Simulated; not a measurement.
# CdAu: how well frozen cores do, part 2 of 2

Does the method matter for CdAu? The same cell, functional and mesh are run with full-potential LAPW, PAW with frozen cores and all-electron PAW on datasets made for the crystal.

DFT PBE; a database cell (COD). «Crystal datasets» are all-electron PAW datasets made for this crystal. Earlier steps stand in the parts before.

### Step 3. PAW with frozen cores

Contents of input.yaml:

```yaml
crystal:
  lattice:
    - [4.7645, 0.0, 0.0]
    - [0.0, 3.154, 0.0]
    - [0.0, 0.0, 4.8644]
  atoms:
    - { symbol: Cd, position: [0.25, 0.0, 0.312] }
    - { symbol: Cd, position: [0.75, 0.0, 0.688] }
    - { symbol: Au, position: [0.25, 0.5, 0.812] }
    - { symbol: Au, position: [0.75, 0.5, 0.188] }
kpoints:
  mp_grid: { grid: [8, 12, 8] }
  band_path:
    path:
      - [0.0, 0.0, 0.0]
      - [0.5, 0.0, 0.0]
      - [0.5, 0.5, 0.0]
      - [0.0, 0.5, 0.0]
      - [0.0, 0.0, 0.0]
      - [0.0, 0.0, 0.5]
      - [0.5, 0.0, 0.5]
      - [0.5, 0.5, 0.5]
      - [0.0, 0.5, 0.5]
    npoints: 8
scf:
  occupations: { method: fermi_dirac, width: 0.08 }
hamiltonian:
  xc: pbe
  pseudopotentials: { kind: paw }
output:
  forces: true
  stress: true
  eigenvalues: true
  efg: { contact_densities: true }
  populations: true
  bader: true
  dos: { projected: true, de: 0.2, e_range: [-14, 8] }
```

The log of the run:

```text
Cd, Au: output.efg is read without spin–orbit coupling, which moves field gradients at and beside such atoms by some per cent and up to a factor of two; PAW files take it under magnetization.noncollinear and magnetization.spin_orbit
Engine: dft
Pseudopotentials: kind: paw
Pseudopotential: Cd, paw, valence charge 20, recommended cutoff 420 eV (normal)
Pseudopotential: Au, paw, valence charge 19, recommended cutoff 420 eV (normal)
Functional definition: PBE
  parameter kappa = 0.804
  parameter beta = 0.06672455060314922
  exchange = pbe_x(kappa = kappa, mu = beta*pi^2/3)
  correlation = pbe_c(beta = beta)
Crystal: 4 atoms, lattice volume = 73.098 Å³
Basis set: ecut = 420 eV, 1437 PW (Γ), exchange–correlation on 64×48×72 points (8 copies of the dense FFT grid, shifted against one another)
Bands: 47, of which v1, the nominal top of the filled ones, is band 39 counted from 1 (38 counted from 0)
Symmetry: 8 space group operations
Space group: Pmma (ITA 51), of the structure as read, at distance tolerance 4.2e-5 Å
k-points: 175 of 768
Non-local potential: Cd, projectors of the file, l = 0: 3, l = 1: 2, l = 2: 2, l = 3: 1
Non-local potential: Au, projectors of the file, l = 0: 3, l = 1: 2, l = 2: 2, l = 3: 1
PAW form: soft (Blöchl's): semilocal exchange-correlation on the pseudo side does not see the compensation charge
PAW one-centre angular grid: Cd, 590 points (default); XC on 64 Gauss nodes
PAW one-centre angular grid: Au, 590 points (default); XC on 64 Gauss nodes
Initial density: superposition of atomic densities (neutral atoms: chi_scale 0, normalization atom), corrected by the library's trained network
Initial wavefunctions: pseudopotential atomic-orbital guess
Functional: x = pbe(κ = 0.804, μ = 0.2195149727645171), c = pbe(β = 0.06672455060314922)
SCF iter   1: F=—  HF=-42808.205960 eV  |F-HF|=—  |Δ(HF+E_count)|=         —  Δρ=1.87e-3  dr2=1.81e-3  ethr=1.77e-3  ⟨swp⟩=6.0  Hψ=27518  notcnv=0  defer=122
preconditioner: auto → Kerker (q_TF=auto, 2.758 Å⁻¹)  [metal: Δε(μ)=0.014 eV  Ē_g=12.301 eV  σ=0.080 eV  W_gap=0.04  n_scr=30 (ndim 8)  ℏωp=29.5 eV  f_vac=0.000  D(μ)=1.11/eV (n_scr^D=4)]
SCF iter   2: F=—  HF=-42808.207759 eV  |F-HF|=—  |Δ(HF+E_count)|=   1.80e-3  Δρ=1.08e-3  dr2=5.82e-4  ethr=2.32e-6  ⟨swp⟩=2.0  Hψ=13567  notcnv=0  defer=191
SCF iter   3: F=—  HF=-42808.207861 eV  |F-HF|=—  |Δ(HF+E_count)|=   1.02e-4  Δρ=2.20e-4  dr2=3.32e-5  ethr=7.47e-7  ⟨swp⟩=2.0  Hψ=11612  notcnv=0  defer=191
SCF iter   4: F=—  HF=-42808.207839 eV  |F-HF|=—  |Δ(HF+E_count)|=   2.28e-5  Δρ=6.94e-5  dr2=2.42e-6  ethr=4.25e-8  ⟨swp⟩=2.1  Hψ=11526  notcnv=0  defer=191
SCF iter   5: F=—  HF=-42808.207839 eV  |F-HF|=—  |Δ(HF+E_count)|=   1.58e-7  Δρ=1.87e-5  dr2=2.67e-7  ethr=3.10e-9  ⟨swp⟩=2.0  Hψ=13078  notcnv=0  defer=191
SCF iter   6: F=-42808.207839 eV  HF=-42808.207839 eV  |F-HF|=1.16e-8  |Δ(HF+E_count)|=   5.51e-8  Δρ=5.54e-6  dr2=2.77e-8  ethr=1.28e-10  ⟨swp⟩=8.6  Hψ=32882  notcnv=0
SCF 1 converged in 6 iterations: F = -42808.207839 eV  dr2 = 2.77e-8
NSCF: frozen V_eff on 65 k-points
SCF converged after 6 iterations
Free energy (F): -42808.207839 eV
Harris-Foulkes:  -42808.207839 eV  (|F-HF|=1.16e-8)
Internal energy: -42808.184915 eV  (E = F + TS)
E sigma→0 (E₀):  -42808.196377 eV
Entropy (-TS):   -0.022923 eV (-5.731 meV/atom)
Fermi energy:    18.531463 eV
--- Per-component energies (eV) ---
  E_band       = -1139.887376
  E_kinetic    = 2221.729989
  E_local      = -8910.598406  (includes V_loc(G=0)·N_el)
  E_nonlocal   = 211.813889
  E_hartree    = 4067.332864
  E_xc         = -812.400043
  E_vxc        = -997.741111  (∫ρ·V_xc dr)
  E_paw        = -27577.503067  (= ΣΔE_a)
  E_vpaw       = -1799.754385  (= ΣTr[D̂ρ^β])
  E_aug_tail   = 0.002948  (compensation charges beyond the density's cutoff)
  E_ewald      = -12008.563089
  E_smearing   = -0.022923  (= −TS)
  E_closure    = 0.000000  (closes the sum)
  Σ components = -42808.207839   (vs F -42808.207839, Δ=0.00e0)
--- Forces (eV/Å), atoms counted from 1 ---
  atom   1  Cd     0.00000000     0.00000000    -0.21512645
  atom   2  Cd     0.00000000     0.00000000     0.21512645
  atom   3  Au     0.00000000     0.00000000     0.05171878
  atom   4  Au     0.00000000     0.00000000    -0.05171878
  max |Σ_I F_I| component: 2.08e-17 eV/Å
--- Stress (GPa, compression-positive) ---
        6.477079       0.000000       0.000000
        0.000000       5.703138       0.000000
        0.000000       0.000000       7.408594
  P = ⅓ Tr σ = 6.5296 GPa (65.296 kbar)
--- PAW observables at the nuclei: V_zz in 10²¹ V/m², potentials from the cell's mean, atoms counted from 1 ---
  atom   1  Cd V_zz =    +1.399084   η = 0.6075   by run symmetry: allowed
            electrostatic potential = -7716.073021 V   contact ρ = 1035918.047458 e/Å³
  atom   2  Cd V_zz =    +1.399084   η = 0.6075   by run symmetry: allowed
            electrostatic potential = -7716.073021 V   contact ρ = 1035918.047458 e/Å³
  atom   3  Au V_zz =    +1.730835   η = 0.3967   by run symmetry: allowed
            electrostatic potential = -16458.857114 V   contact ρ = 13078644.313406 e/Å³
  atom   4  Au V_zz =    +1.730835   η = 0.3967   by run symmetry: allowed
            electrostatic potential = -16458.857114 V   contact ρ = 13078644.313406 e/Å³
--- Band table (eV; the first three rows and the last of 175) ---
  k-point 0: bands = ["-87.3297", "-87.3276", "-84.4004", "-84.3986", "-45.4695", "-45.4595", "-45.4546", "-45.4520", "-45.4497", "-45.4485", "-38.8040", "-38.7976", "-38.7800", "-38.7543", "-38.7343", "-38.7288", "8.7631", "8.8440", "8.9046", "9.0155", "9.1931", "9.5392", "9.5693", "9.7458", "9.7836", "9.9019", "10.0711", "12.3446", "13.2602", "13.3621", "13.5428", "14.3390", "14.6056", "14.7128", "14.9580", "14.9794", "15.0457", "16.6917", "17.1344", "18.2940", "20.3440", "23.3306", "23.8198", "24.8163", "25.8127", "28.7997", "30.7988"]
  k-point 1: bands = ["-87.3297", "-87.3276", "-84.4004", "-84.3986", "-45.4695", "-45.4594", "-45.4546", "-45.4520", "-45.4497", "-45.4486", "-38.8039", "-38.7975", "-38.7803", "-38.7544", "-38.7344", "-38.7288", "8.8690", "8.8906", "8.9260", "9.0443", "9.2010", "9.5482", "9.5947", "9.7450", "9.7972", "9.8935", "10.0412", "12.3367", "13.2419", "13.3680", "13.4890", "14.2100", "14.5985", "14.6662", "14.7505", "14.8915", "15.0501", "16.0829", "17.0701", "19.2665", "20.7468", "22.6154", "23.4080", "25.0408", "26.8749", "29.2431", "30.7456"]
  k-point 2: bands = ["-87.3297", "-87.3276", "-84.4004", "-84.3986", "-45.4694", "-45.4591", "-45.4545", "-45.4520", "-45.4498", "-45.4487", "-38.8037", "-38.7973", "-38.7810", "-38.7547", "-38.7344", "-38.7288", "8.9488", "8.9950", "9.1232", "9.1740", "9.2518", "9.5720", "9.6603", "9.7717", "9.8284", "9.8712", "9.9592", "12.2332", "13.1763", "13.3185", "13.3879", "13.8590", "14.3651", "14.5528", "14.5818", "14.7344", "15.0600", "15.0629", "17.8975", "19.7554", "21.5575", "22.4415", "22.4551", "25.6751", "28.8552", "30.2853", "30.3179"]
  k-point 174: bands = ["-87.3277", "-87.3277", "-84.3987", "-84.3987", "-45.4704", "-45.4704", "-45.4646", "-45.4646", "-45.4462", "-45.4462", "-38.8017", "-38.8017", "-38.7698", "-38.7698", "-38.7605", "-38.7605", "8.7897", "8.7897", "9.2088", "9.2088", "9.3911", "9.3911", "9.4544", "9.4544", "10.2142", "10.2142", "12.5418", "12.5418", "13.7125", "13.7125", "14.4168", "14.4168", "14.6344", "14.6344", "15.3460", "15.3460", "17.1232", "17.1232", "17.3224", "17.3224", "19.3373", "19.3373", "20.9627", "20.9627", "29.5886", "29.5886", "30.1053"]
--- Löwdin populations: 4 sites ---
  site symbol       q [e]
     0     Cd     19.1936
     1     Cd     19.1936
     2     Au     19.1763
     3     Au     19.1763
  spilling = 0.016157 (of n_electrons = 78.000000)
--- Bader charges: 4 sites ---
  site symbol  charge [e]  shift [e]
     0     Cd      0.4887     0.0000
     1     Cd      0.4887     0.0000
     2     Au     -0.4887     0.0000
     3     Au     -0.4887     0.0000
  estimated error of the sums over rays = 4.1e-4 e
```

Wall time 47 s (1 thread, shared host).

Result: pressure 6.53 GPa; no gap; largest force 0.215 eV/Å; Vzz Cd1 1.40 (η = 0.61), Au3 1.73 (η = 0.40) (10²¹ V/m²).

| atom | Bader charge (e) | basin volume (Å³) |
| --- | --- | --- |
| Cd1 | +0.49 | 15.92 |
| Au3 | -0.49 | 20.63 |

### Step 4. All-electron PAW on datasets made for the crystal

input.yaml, as its differences from that of step 3:

```diff
@@ -28,3 +28,3 @@
   xc: pbe
-  pseudopotentials: { kind: paw }
+  pseudopotentials: { kind: all_electron, datasets: crystal }
 output:
@@ -34,4 +34 @@
   efg: { contact_densities: true }
-  populations: true
-  bader: true
-  dos: { projected: true, de: 0.2, e_range: [-14, 8] }
```

The log of the run (excerpt; [...] marks lines left out):

```text
[...]
band count auto-derived: 29 (N_el = 46.0; filled up to band 23; 28 by the electrons, moments and atoms)
Cd, Au: output.efg is read without spin–orbit coupling, which moves field gradients at and beside such atoms by some per cent and up to a factor of two; PAW files take it under magnetization.noncollinear and magnetization.spin_orbit
[...]
[... 1 set-up line as earlier in the session ...]
Pseudopotential: Cd, paw, valence charge 12, recommended cutoff 260 eV (normal), Koelling and Harmon's equation, gaussian nucleus
Pseudopotential: Au, paw, valence charge 19, recommended cutoff 260 eV (normal), Koelling and Harmon's equation, gaussian nucleus
[... 1 set-up line as earlier in the session ...]
[...]
Crystal: 4 atoms, lattice volume = 73.098 Å³
Basis set: ecut = 260 eV, 693 PW (Γ), exchange–correlation on 54×36×54 points (8 copies of the dense FFT grid, shifted against one another)
[...]
        0.000000       5.688458       0.000000
        0.000000       0.000000       7.391033
  P = ⅓ Tr σ = 6.5140 GPa (65.140 kbar)
  It holds what live shells' own plane waves past their cutoff add
--- PAW observables at the nuclei: V_zz in 10²¹ V/m², potentials from the cell's mean, atoms counted from 1 ---
  atom   1  Cd V_zz =    +1.412559   η = 0.6051   by run symmetry: allowed
            electrostatic potential = -7715.997161 V   contact ρ = 1035898.398850 e/Å³
  atom   2  Cd V_zz =    +1.412559   η = 0.6051   by run symmetry: allowed
            electrostatic potential = -7715.997161 V   contact ρ = 1035898.398850 e/Å³
  atom   3  Au V_zz =    +1.720658   η = 0.4652   by run symmetry: allowed
            electrostatic potential = -16458.808677 V   contact ρ = 13070847.519223 e/Å³
  atom   4  Au V_zz =    +1.720658   η = 0.4652   by run symmetry: allowed
            electrostatic potential = -16458.808677 V   contact ρ = 13070847.519223 e/Å³
--- Band table (eV; the first three rows and the last of 175) ---
[... band rows left out ...]
[...]
```

It took 58 s on 1 thread, shared host.

In short: pressure 6.51 GPa; no gap; largest force 0.215 eV/Å; Vzz Cd1 1.41 (η = 0.61), Au3 1.72 (η = 0.47) (10²¹ V/m²).

```csv
atom,contact density (e/Å³)
Cd1,1035898
Au3,1.307085e+07
```

### Step 5. Comparison

| method | pressure (GPa) | largest force (eV/Å) | Vzz Cd1 (10²¹ V/m²) | Vzz Au3 (10²¹ V/m²) | SCF cycles, all passes |
| --- | --- | --- | --- | --- | --- |
| LAPW | 6.52 | 0.215 | – | – | 11 |
| PAW | 6.53 | 0.215 | 1.40 | 1.73 | 6 |
| crystal datasets | 6.51 | 0.215 | 1.41 | 1.72 | 10 |

### Step 6. Results

This closing draws on all 2 parts.

| quantity | value |
| --- | --- |
| pressure | LAPW 6.52, PAW 6.53, crystal datasets 6.51 GPa |
| gap (LAPW) | none |
| largest force | LAPW 0.215, PAW 0.215, crystal datasets 0.215 eV/Å |
| Bader charges (PAW) | Cd1 +0.49, Au3 -0.49 e |

What this shows: The pressure of 6.5 GPa pushes the cell to expand, with the atoms held in place. Bands cross the Fermi level: the crystal is a metal at this level. Within 0.3 eV of the Fermi level the largest projected share is Au 6s (39 %). The projection holds only the free atom's occupied shells (Cd 5s, Cd 4d, Au 6s, Au 5d in this range). The rest lies in shells not listed and outside the spheres or projectors. The field gradient at Au3, the largest by crystal datasets, is 1.73 by PAW and 1.72 by crystal datasets (10²¹ V/m²), within 5 %. No spin–orbit coupling: at heavy atoms the gradients can be off by tens of per cent for that reason. In pressure, PAW differs from LAPW by +0.01 GPa. The forces differ by at most 1 meV/Å in a component, on a largest force of 0.215 eV/Å. The price, with the outputs that each input asks for: 4.3 min for LAPW against 47 s for PAW, about 6 to one. Spin-orbit coupling is left out, though the cell holds Au; in elements this heavy it can shift bands and gaps by tenths of an eV.
